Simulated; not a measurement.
**HfTa: a listed cell, distorted in several ways**

Aim: see how energy, forces, stress and gap of HfTa answer to random distortions, further strains and shifts, distortions that keep the symmetry, other functionals. Nothing is relaxed unless a step says so.

Program: an electronic-structure code. Level of theory: DFT PBE, scalar-relativistic, plane waves, PAW. These are calculated values, not measurements.

**1. Starting point**

It takes space group Cmmm (No. 65, orthorhombic). The conventional cell has a = 3.425 Å, b = 4.799 Å, c = 4.848 Å, α = 90.00°, β = 90.00°, γ = 90.00°. Hf (site symmetry mmm) is surrounded by 4 Hf at 2.95 Å and 4 Ta at 2.97 Å. Ta (site symmetry mmm) is surrounded by 4 Ta at 2.95 Å and 4 Hf at 2.97 Å.

Structure file:

```xyz
2
Lattice="1.7127 -2.3996 0.0000 1.7127 2.3996 0.0000 0.0000 0.0000 4.8476" Properties=species:S:1:pos:R:3 pbc="T T T"
Hf    0.0000    0.0000    0.0000
Ta    1.7127    0.0000    2.4238
```

The structure comes from the Materials Project (structure only).

**2. Random moves and strain, cell strained**

The change: strain xx, yy, zz, yz, xz, xy = -1.7, +3.0, -1.3, -1.6, -1.5, -1.6 %; atoms moved by 0.06 Å root mean square, at most 0.06 Å.

The input, input.yaml:

```yaml
crystal:
  lattice:
    - [1.7214207141, -2.4983007514, 0.0121506783]
    - [1.6454973385, 2.4441094363, -0.0640126574]
    - [-0.0733919827, -0.0769306978, 4.7834218474]
  atoms:
    - { symbol: Hf, position: [0.0030148329, -0.0116792766, 0.0095347036] }
    - { symbol: Ta, position: [0.4969851671, 0.5116792766, 0.4904652964] }
basis:
  ecutwfc: 420
kpoints:
  mp_grid: { grid: [14, 14, 8] }
hamiltonian:
  xc: pbe
scf:
  occupations: { method: gaussian, width: 0.1 }
output:
  forces: true
  stress: true
  eigenvalues: true
```

Standard output (excerpt; [...] marks lines left out):

```text
Warning: RAYON_NUM_THREADS=1 ignored (pool sized by the plan → 1); use --threads N
[...]
Pseudopotentials: kind: paw
Pseudopotential: Hf, paw, valence charge 26, recommended cutoff 420 eV (normal), Hf.paw
Pseudopotential: Ta, paw, valence charge 13, recommended cutoff 420 eV (normal), Ta.paw
Functional definition: PBE
[...]
Crystal: 2 atoms, lattice volume = 39.770 Å³
Basis set: ecut = 420 eV, 771 PW (Γ), exchange–correlation on 48×40×64 points (8 copies of the dense FFT grid, shifted against one another)
Bands: 24, of which v1, the nominal top of the filled ones, is band 20 counted from 1 (19 counted from 0)
Symmetry: 1 space group operations
Space group: P1 (ITA 1), of the structure as read, at distance tolerance 3.4e-5 Å
k-points: 788 of 1568 (time reversal used)
[...]
SCF iter   1: F=—  HF=-25653.249196 eV  |F-HF|=—  |Δ(HF+E_count)|=         —  Δρ=5.39e-3  dr2=4.31e-2  ethr=1.77e-3  ⟨swp⟩=5.2  Hψ=80799  notcnv=0
[...]
SCF iter   7: F=-25653.244499 eV  HF=-25653.244499 eV  |F-HF|=2.14e-8  |Δ(HF+E_count)|=   7.84e-8  Δρ=5.20e-6  dr2=8.75e-9  ethr=2.56e-10  ⟨swp⟩=5.1  Hψ=73518  notcnv=0
[...]
SCF converged after 7 iterations
Free energy (F): -25653.244499 eV
[...]
E sigma→0 (E₀):  -25653.236875 eV
Entropy (-TS):   -0.015248 eV (-7.624 meV/atom)
Fermi energy:    19.440072 eV
[...]
--- Forces (eV/Å), atoms counted from 1 ---
  atom   1  Hf     0.04332225    -0.06214233    -0.42163444
  atom   2  Ta    -0.04332141     0.06214284     0.42163246
[...]
--- Stress (GPa, compression-positive) ---
        1.994373       1.814256       1.068824
        1.814256      -1.834143       0.500410
        1.068824       0.500410       3.858935
  P = ⅓ Tr σ = 1.3397 GPa (13.397 kbar)
--- Band table (eV; the first three rows and the last of 788) ---
  k-point 0: bands = ["-47.8000", "-41.7453", "-14.4665", "-14.0907", "-13.9091", "-10.4005", "-10.1419", "-9.9971", "8.2525", "8.2962", "8.3140", "8.3346", "8.3477", "8.3550", "8.3611", "11.9951", "15.6088", "18.6000", "20.0536", "20.5047", "20.9935", "21.1883", "22.7836", "23.2192"]
[...]
```

Run time: 60 s. Hardware: 1 thread of an Arm CPU, shared host; peak memory 0.89 GiB.

Sizes of the forces (eV/Å): Hf1 0.43, Ta2 0.43.

**3. A change within the space group**

Against the listed cell: strain xx, yy, zz, yz, xz, xy = +0.6, -6.1, -4.8, +0.0, +0.0, +0.0 %.

The input, input.yaml:

```yaml
crystal:
  lattice:
    - [1.7225096579, -2.2536092752, 0.0]
    - [1.7225096579, 2.2536092752, 0.0]
    - [0.0, 0.0, 4.6160357732]
  atoms:
    - { symbol: Hf, position: [0.0, 0.0, 0.0] }
    - { symbol: Ta, position: [0.5, 0.5, 0.5] }
basis:
  ecutwfc: 420
kpoints:
  mp_grid: { grid: [16, 16, 10] }
hamiltonian:
  xc: pbe
scf:
  occupations: { method: gaussian, width: 0.1 }
output:
  forces: true
  stress: true
  eigenvalues: true
```

Standard output (excerpt; [...] marks lines left out):

```text
Warning: RAYON_NUM_THREADS=1 ignored (pool sized by the plan → 1); use --threads N
[...]
Pseudopotentials: kind: paw
Pseudopotential: Hf, paw, valence charge 26, recommended cutoff 420 eV (normal), Hf.paw
Pseudopotential: Ta, paw, valence charge 13, recommended cutoff 420 eV (normal), Ta.paw
Functional definition: PBE
[...]
Crystal: 2 atoms, lattice volume = 35.838 Å³
Basis set: ecut = 420 eV, 693 PW (Γ), exchange–correlation on 40×40×64 points (8 copies of the dense FFT grid, shifted against one another)
Bands: 24, of which v1, the nominal top of the filled ones, is band 20 counted from 1 (19 counted from 0)
Symmetry: 8 space group operations
Space group: Cmmm (ITA 65), of the structure as read, at distance tolerance 3.3e-5 Å
k-points: 438 of 2560
[...]
SCF iter   1: F=—  HF=-25653.041523 eV  |F-HF|=—  |Δ(HF+E_count)|=         —  Δρ=3.11e-3  dr2=7.39e-3  ethr=1.77e-3  ⟨swp⟩=5.1  Hψ=45622  notcnv=0
[...]
SCF iter   6: F=-25653.040907 eV  HF=-25653.040907 eV  |F-HF|=3.94e-8  |Δ(HF+E_count)|=   2.89e-7  Δρ=9.71e-6  dr2=3.51e-8  ethr=2.56e-10  ⟨swp⟩=4.1  Hψ=48616  notcnv=0
[...]
SCF converged after 6 iterations
Free energy (F): -25653.040907 eV
[...]
E sigma→0 (E₀):  -25653.033233 eV
Entropy (-TS):   -0.015348 eV (-7.674 meV/atom)
Fermi energy:    21.826727 eV
[...]
--- Forces (eV/Å), atoms counted from 1 ---
  atom   1  Hf    -0.00000000     0.00000000     0.00000000
  atom   2  Ta     0.00000000     0.00000000     0.00000000
[...]
--- Stress (GPa, compression-positive) ---
       17.097160       0.000000       0.000000
        0.000000      21.288448       0.000000
        0.000000       0.000000      19.994465
  P = ⅓ Tr σ = 19.4600 GPa (194.600 kbar)
--- Band table (eV; the first three rows and the last of 438) ---
  k-point 0: bands = ["-45.1595", "-39.1494", "-11.9246", "-11.3896", "-11.1556", "-7.8169", "-7.4343", "-7.2395", "10.8678", "10.9181", "10.9429", "10.9817", "10.9856", "11.0090", "11.0120", "14.0144", "17.5373", "19.8914", "22.6218", "22.9095", "23.5707", "23.8748", "25.5465", "26.4913"]
[...]
```

It took 17 s on 1 thread of an Arm CPU, shared host; peak memory 0.55 GiB.

**4. A distortion of lower symmetry**

The change: strain xx, yy, zz, yz, xz, xy = -0.4, +0.5, +1.6, +0.0, +0.0, -1.0 %; atoms moved by 0.15 Å root mean square, at most 0.15 Å.

The input, input.yaml:

```yaml
crystal:
  lattice:
    - [1.72840123, -2.4290252126, 0.0]
    - [1.6823288908, 2.3961404702, 0.0]
    - [0.0, 0.0, 4.9229344802]
  atoms:
    - { symbol: Hf, position: [0.0, 0.0, -0.0309434344] }
    - { symbol: Ta, position: [0.5, 0.5, 0.5309434344] }
basis:
  ecutwfc: 420
kpoints:
  mp_grid: { grid: [14, 14, 8] }
hamiltonian:
  xc: pbe
scf:
  occupations: { method: gaussian, width: 0.1 }
output:
  forces: true
  stress: true
  eigenvalues: true
```

Standard output (excerpt; [...] marks lines left out):

```text
Warning: RAYON_NUM_THREADS=1 ignored (pool sized by the plan → 1); use --threads N
[...]
Pseudopotentials: kind: paw
Pseudopotential: Hf, paw, valence charge 26, recommended cutoff 420 eV (normal), Hf.paw
Pseudopotential: Ta, paw, valence charge 13, recommended cutoff 420 eV (normal), Ta.paw
Functional definition: PBE
[...]
Crystal: 2 atoms, lattice volume = 40.505 Å³
Basis set: ecut = 420 eV, 781 PW (Γ), exchange–correlation on 40×40×72 points (8 copies of the dense FFT grid, shifted against one another)
Bands: 24, of which v1, the nominal top of the filled ones, is band 20 counted from 1 (19 counted from 0)
Symmetry: 2 space group operations
Space group: P2 (ITA 3), of the structure as read, at distance tolerance 3.4e-5 Å
k-points: 500 of 1568 (time reversal used)
[...]
SCF iter   1: F=—  HF=-25653.077322 eV  |F-HF|=—  |Δ(HF+E_count)|=         —  Δρ=4.44e-3  dr2=1.74e-2  ethr=1.77e-3  ⟨swp⟩=5.2  Hψ=52115  notcnv=0
[...]
SCF iter   7: F=-25653.075132 eV  HF=-25653.075132 eV  |F-HF|=1.58e-8  |Δ(HF+E_count)|=   4.21e-8  Δρ=5.48e-6  dr2=1.21e-8  ethr=2.56e-10  ⟨swp⟩=5.3  Hψ=47336  notcnv=0
[...]
SCF converged after 7 iterations
Free energy (F): -25653.075132 eV
[...]
E sigma→0 (E₀):  -25653.067093 eV
Entropy (-TS):   -0.016077 eV (-8.039 meV/atom)
Fermi energy:    19.075176 eV
[...]
--- Forces (eV/Å), atoms counted from 1 ---
  atom   1  Hf     0.00000000     0.00000000     1.68748326
  atom   2  Ta    -0.00000000     0.00000000    -1.68745790
[...]
--- Stress (GPa, compression-positive) ---
        4.688754       1.353474       0.000000
        1.353474       0.791504       0.000000
        0.000000       0.000000       2.536283
  P = ⅓ Tr σ = 2.6722 GPa (26.722 kbar)
--- Band table (eV; the first three rows and the last of 500) ---
  k-point 0: bands = ["-48.2444", "-42.1706", "-14.9115", "-14.5307", "-14.3226", "-10.8435", "-10.5490", "-10.3870", "7.8347", "7.8763", "7.8895", "7.9182", "7.9287", "7.9382", "7.9462", "11.6909", "15.1164", "17.8519", "19.3519", "20.0963", "20.2815", "21.1437", "22.6658", "22.8023"]
[...]
```

It took 40 s on 1 thread of an Arm CPU, shared host; peak memory 0.69 GiB.

Sizes of the forces (eV/Å): Hf1 1.69, Ta2 1.69.

**5. Functional and cell changed: LDA**

What differs from the listed cell: strain xx, yy, zz, yz, xz, xy = +0.4, +0.4, +0.4, +0.0, +0.0, +0.0 %.

The input, input.yaml:

```yaml
crystal:
  lattice:
    - [1.7187416145, -2.4079996035, 0.0]
    - [1.7187416145, 2.4079996035, 0.0]
    - [0.0, 0.0, 4.8645214425]
  atoms:
    - { symbol: Hf, position: [0.0, 0.0, 0.0] }
    - { symbol: Ta, position: [0.5, 0.5, 0.5] }
basis:
  ecutwfc: 420
kpoints:
  mp_grid: { grid: [16, 16, 10] }
hamiltonian:
  xc: lda
scf:
  occupations: { method: gaussian, width: 0.1 }
output:
  forces: true
  stress: true
  eigenvalues: true
  populations: true
```

Standard output (excerpt; [...] marks lines left out):

```text
Warning: RAYON_NUM_THREADS=1 ignored (pool sized by the plan → 1); use --threads N
[...]
Pseudopotentials: kind: paw
Pseudopotential: Hf, paw, valence charge 26, recommended cutoff 420 eV (normal), Hf.paw
Pseudopotential: Ta, paw, valence charge 13, recommended cutoff 420 eV (normal), Ta.paw
Functional definition: SPW92
[...]
Crystal: 2 atoms, lattice volume = 40.266 Å³
Basis set: ecut = 420 eV, 769 PW (Γ)
Bands: 24, of which v1, the nominal top of the filled ones, is band 20 counted from 1 (19 counted from 0)
Symmetry: 8 space group operations
Space group: Cmmm (ITA 65), of the structure as read, at distance tolerance 3.4e-5 Å
k-points: 438 of 2560
[...]
SCF iter   1: F=—  HF=-25159.092871 eV  |F-HF|=—  |Δ(HF+E_count)|=         —  Δρ=7.33e-3  dr2=6.39e-2  ethr=1.77e-3  ⟨swp⟩=5.3  Hψ=45432  notcnv=0
[...]
the search or the solves at the SCF's close seem to have found levels that the self-consistency loop had missed (the run counts 3). By its estimate they hold under 1e-12 electrons; where the run keeps them, the occupations were computed again with them
[...]
SCF converged after 7 iterations
Free energy (F): -25159.085550 eV
[...]
E sigma→0 (E₀):  -25159.076568 eV
Entropy (-TS):   -0.017965 eV (-8.982 meV/atom)
Fermi energy:    18.826810 eV
[...]
--- Forces (eV/Å), atoms counted from 1 ---
  atom   1  Hf    -0.00000000     0.00000000     0.00000000
  atom   2  Ta     0.00000000     0.00000000    -0.00000000
[...]
--- Stress (GPa, compression-positive) ---
      -11.071227       0.000000       0.000000
        0.000000     -10.871003      -0.000000
        0.000000      -0.000000     -10.854483
  P = ⅓ Tr σ = -10.9322 GPa (-109.322 kbar)
--- Band table (eV; the first three rows and the last of 438) ---
[... band rows left out ...]
[...]
--- Löwdin populations: 2 sites ---
  site symbol       q [e]
     0     Hf     25.9837
     1     Ta     12.8794
  spilling = 0.003512 (of n_electrons = 39.000000)
```

Wall time 23 s (1 thread of an Arm CPU, shared host); peak memory 0.56 GiB.

Per atom:

| atom | Löwdin electrons |
| --- | --- |
| Hf1 | 25.98 |
| Ta2 | 12.88 |

**6. Functional and cell changed: PBEsol**

Against the listed cell: strain xx, yy, zz, yz, xz, xy = +4.5, +4.5, +4.5, +0.0, +0.0, +0.0 %.

The input, input.yaml:

```yaml
crystal:
  lattice:
    - [1.7904885863, -2.5085188894, 0.0]
    - [1.7904885863, 2.5085188894, 0.0]
    - [0.0, 0.0, 5.0675855214]
  atoms:
    - { symbol: Hf, position: [0.0, 0.0, 0.0] }
    - { symbol: Ta, position: [0.5, 0.5, 0.5] }
basis:
  ecutwfc: 420
kpoints:
  mp_grid: { grid: [16, 16, 10] }
hamiltonian:
  xc: pbesol
scf:
  occupations: { method: gaussian, width: 0.1 }
output:
  forces: true
  stress: true
  eigenvalues: true
```

Standard output (excerpt; [...] marks lines left out):

```text
Warning: RAYON_NUM_THREADS=1 ignored (pool sized by the plan → 1); use --threads N
[...]
Pseudopotentials: kind: paw
Pseudopotential: Hf, paw, valence charge 26, recommended cutoff 420 eV (normal), Hf.paw
Pseudopotential: Ta, paw, valence charge 13, recommended cutoff 420 eV (normal), Ta.paw
Functional definition: PBEsol
[...]
Crystal: 2 atoms, lattice volume = 45.522 Å³
Basis set: ecut = 420 eV, 865 PW (Γ), exchange–correlation on 48×48×72 points (8 copies of the dense FFT grid, shifted against one another)
Bands: 24, of which v1, the nominal top of the filled ones, is band 20 counted from 1 (19 counted from 0)
Symmetry: 8 space group operations
Space group: Cmmm (ITA 65), of the structure as read, at distance tolerance 3.6e-5 Å
k-points: 438 of 2560
[...]
SCF iter   1: F=—  HF=-25403.753718 eV  |F-HF|=—  |Δ(HF+E_count)|=         —  Δρ=6.48e-3  dr2=8.32e-2  ethr=1.77e-3  ⟨swp⟩=5.0  Hψ=43439  notcnv=0
[...]
SCF iter   6: F=-25403.746177 eV  HF=-25403.746177 eV  |F-HF|=1.36e-8  |Δ(HF+E_count)|=   5.33e-6  Δρ=1.48e-5  dr2=9.69e-8  ethr=2.56e-10  ⟨swp⟩=4.7  Hψ=53854  notcnv=0
the search or the solves at the SCF's close seem to have found levels that the self-consistency loop had missed (the run counts 1). By its estimate they hold under 1e-12 electrons; where the run keeps them, the occupations were computed again with them
[...]
SCF converged after 6 iterations
Free energy (F): -25403.746177 eV
[...]
E sigma→0 (E₀):  -25403.735866 eV
Entropy (-TS):   -0.020622 eV (-10.311 meV/atom)
Fermi energy:    16.523938 eV
[...]
--- Forces (eV/Å), atoms counted from 1 ---
  atom   1  Hf     0.00000000     0.00000000     0.00000000
  atom   2  Ta    -0.00000000     0.00000000     0.00000000
[...]
--- Stress (GPa, compression-positive) ---
      -18.735692       0.000000       0.000000
        0.000000     -18.935388       0.000000
        0.000000       0.000000     -18.806713
  P = ⅓ Tr σ = -18.8259 GPa (-188.259 kbar)
--- Band table (eV; the first three rows and the last of 438) ---
[... band rows left out ...]
[...]
```

Wall time 26 s (1 thread of an Arm CPU, shared host); peak memory 0.59 GiB.

**7. Functional and cell changed: r2SCAN**

Against the listed cell: strain xx, yy, zz, yz, xz, xy = +5.1, -1.9, +9.2, +0.0, +0.0, +0.0 %.

The input, input.yaml:

```yaml
crystal:
  lattice:
    - [1.7993948707, -2.3542965331, 0.0]
    - [1.7993948707, 2.3542965331, 0.0]
    - [0.0, 0.0, 5.2917849402]
  atoms:
    - { symbol: Hf, position: [0.0, 0.0, 0.0] }
    - { symbol: Ta, position: [0.5, 0.5, 0.5] }
basis:
  ecutwfc: 500
kpoints:
  mp_grid: { grid: [16, 16, 10] }
hamiltonian:
  xc: r2scan
scf:
  occupations: { method: gaussian, width: 0.1 }
output:
  forces: true
  stress: true
  eigenvalues: true
```

Standard output (excerpt; [...] marks lines left out):

```text
Warning: RAYON_NUM_THREADS=1 ignored (pool sized by the plan → 1); use --threads N
[...]
Pseudopotentials: kind: paw
Pseudopotential: Hf, paw, valence charge 26, recommended cutoff 500 eV (meta_gga), Hf.paw
Pseudopotential: Ta, paw, valence charge 13, recommended cutoff 500 eV (meta_gga), Ta.paw
Functional definition: r2SCAN
[...]
Crystal: 2 atoms, lattice volume = 44.835 Å³
Basis set: ecut = 500 eV, 1153 PW (Γ), exchange–correlation on 96×96×160 points (64 copies of the dense FFT grid, shifted against one another)
Bands: 24, of which v1, the nominal top of the filled ones, is band 20 counted from 1 (19 counted from 0)
Symmetry: 8 space group operations
Space group: Cmmm (ITA 65), of the structure as read, at distance tolerance 3.6e-5 Å
k-points: 438 of 2560
[...]
SCF iter   1: F=—  HF=-25676.680095 eV  |F-HF|=—  |Δ(HF+E_count)|=         —  Δρ=1.12e-2  dr2=1.65e-1  dr2_τ=3.50e-2  ethr=1.77e-3  ⟨swp⟩=5.0  Hψ=43117  notcnv=0
[...]
SCF iter   9: F=-25676.681387 eV  HF=-25676.681387 eV  |F-HF|=1.89e-8  |Δ(HF+E_count)|=   1.94e-8  Δρ=4.15e-6  dr2=2.52e-8  dr2_τ=5.57e-10  ethr=2.56e-10  ⟨swp⟩=5.1  Hψ=39202  notcnv=0
[...]
SCF converged after 9 iterations
Free energy (F): -25676.681387 eV
[...]
E sigma→0 (E₀):  -25676.672979 eV
Entropy (-TS):   -0.016816 eV (-8.408 meV/atom)
Fermi energy:    16.892302 eV
[...]
--- Forces (eV/Å), atoms counted from 1 ---
  atom   1  Hf    -0.00000000     0.00000000     0.00000000
  atom   2  Ta     0.00000000     0.00000000     0.00000000
[...]
--- Stress (GPa, compression-positive) ---
      -13.309234       0.000000       0.000000
        0.000000      -9.122534       0.000000
        0.000000       0.000000     -20.331109
  P = ⅓ Tr σ = -14.2543 GPa (-142.543 kbar)
--- Band table (eV; the first three rows and the last of 438) ---
[... band rows left out ...]
[...]
```

Run time: 58 s. Hardware: 1 thread of an Arm CPU, shared host; peak memory 0.77 GiB.

**8. A distortion that keeps the symmetry**

What differs from the listed cell: strain xx, yy, zz, yz, xz, xy = -2.0, +9.1, +2.1, +0.0, +0.0, +0.0 %.

The input, input.yaml:

```yaml
crystal:
  lattice:
    - [1.6778754711, -2.6168128825, 0.0]
    - [1.6778754711, 2.6168128825, 0.0]
    - [0.0, 0.0, 4.951292677]
  atoms:
    - { symbol: Hf, position: [0.0, 0.0, 0.0] }
    - { symbol: Ta, position: [0.5, 0.5, 0.5] }
basis:
  ecutwfc: 420
kpoints:
  mp_grid: { grid: [16, 16, 10] }
hamiltonian:
  xc: pbe
scf:
  occupations: { method: gaussian, width: 0.1 }
output:
  forces: true
  stress: true
  eigenvalues: true
```

Standard output (excerpt; [...] marks lines left out):

```text
Warning: RAYON_NUM_THREADS=1 ignored (pool sized by the plan → 1); use --threads N
[...]
Pseudopotentials: kind: paw
Pseudopotential: Hf, paw, valence charge 26, recommended cutoff 420 eV (normal), Hf.paw
Pseudopotential: Ta, paw, valence charge 13, recommended cutoff 420 eV (normal), Ta.paw
Functional definition: PBE
[...]
Crystal: 2 atoms, lattice volume = 43.479 Å³
Basis set: ecut = 420 eV, 865 PW (Γ), exchange–correlation on 48×48×72 points (8 copies of the dense FFT grid, shifted against one another)
Bands: 24, of which v1, the nominal top of the filled ones, is band 20 counted from 1 (19 counted from 0)
Symmetry: 8 space group operations
Space group: Cmmm (ITA 65), of the structure as read, at distance tolerance 3.5e-5 Å
k-points: 438 of 2560
[...]
SCF iter   1: F=—  HF=-25653.143649 eV  |F-HF|=—  |Δ(HF+E_count)|=         —  Δρ=6.27e-3  dr2=7.70e-2  ethr=1.77e-3  ⟨swp⟩=5.1  Hψ=43111  notcnv=0
[...]
SCF iter   8: F=-25653.135838 eV  HF=-25653.135838 eV  |F-HF|=1.91e-8  |Δ(HF+E_count)|=   6.17e-8  Δρ=3.50e-6  dr2=6.16e-9  ethr=5.92e-11  ⟨swp⟩=4.1  Hψ=32435  notcnv=0
[...]
SCF converged after 8 iterations
Free energy (F): -25653.135838 eV
[...]
E sigma→0 (E₀):  -25653.127060 eV
Entropy (-TS):   -0.017557 eV (-8.778 meV/atom)
Fermi energy:    17.595899 eV
[...]
--- Forces (eV/Å), atoms counted from 1 ---
  atom   1  Hf     0.00000000     0.00000000     0.00000000
  atom   2  Ta    -0.00000000     0.00000000     0.00000000
[...]
--- Stress (GPa, compression-positive) ---
       -9.345456       0.000000       0.000000
        0.000000     -13.250020       0.000000
        0.000000       0.000000      -6.611612
  P = ⅓ Tr σ = -9.7357 GPa (-97.357 kbar)
--- Band table (eV; the first three rows and the last of 438) ---
  k-point 0: bands = ["-49.9334", "-43.8550", "-16.4901", "-16.2137", "-16.1302", "-12.4809", "-12.2771", "-12.2109", "6.1387", "6.1820", "6.1890", "6.2025", "6.2186", "6.2208", "6.2223", "10.4438", "14.0648", "17.3874", "18.1105", "18.5570", "18.7178", "19.4719", "20.1494", "20.9877"]
[...]
```

Run time: 23 s. Hardware: 1 thread of an Arm CPU, shared host; peak memory 0.6 GiB.

**9. Results**

| step | case | energy (meV/atom) | pressure (GPa) | largest force (eV/Å) | gap on the mesh (eV) |
| --- | --- | --- | --- | --- | --- |
| 2 | random moves and strain, cell strained | +0.0 | 1.3 | 0.43 | 0.00 |
| 3 | a change within the space group | +101.8* | 19.5 | 0.00 | 0.00 |
| 4 | a distortion of lower symmetry | +84.9 | 2.7 | 1.69 | 0.00 |
| 5 | functional and cell changed: LDA | n/a | -10.9 | 0.00 | 0.00 |
| 6 | functional and cell changed: PBEsol | n/a | -18.8 | 0.00 | 0.00 |
| 7 | functional and cell changed: r2SCAN | n/a | -14.3 | 0.00 | 0.00 |
| 8 | a distortion that keeps the symmetry | +54.9* | -9.7 | 0.00 | 0.00 |

Energies are counted from step 2, with the smearing taken to zero; a star marks another k mesh, which can shift energies by itself, so starred rows don't rank against the others. Other atoms or functionals have another zero of energy (n/a). A gap of 0.00 means none on the mesh at this level.

What this shows: Among the distorted cells of the listed formula and level the largest force, 1.69 eV/Å, comes in step 4, shared by 2 atoms. The pressure is 19.5 GPa in the smallest cell and -9.7 GPa in the largest; between them shape and moved atoms count too. The distorted cells of the listed formula and level show no gap on the mesh. Spin-orbit coupling is left out for Hf, Ta.
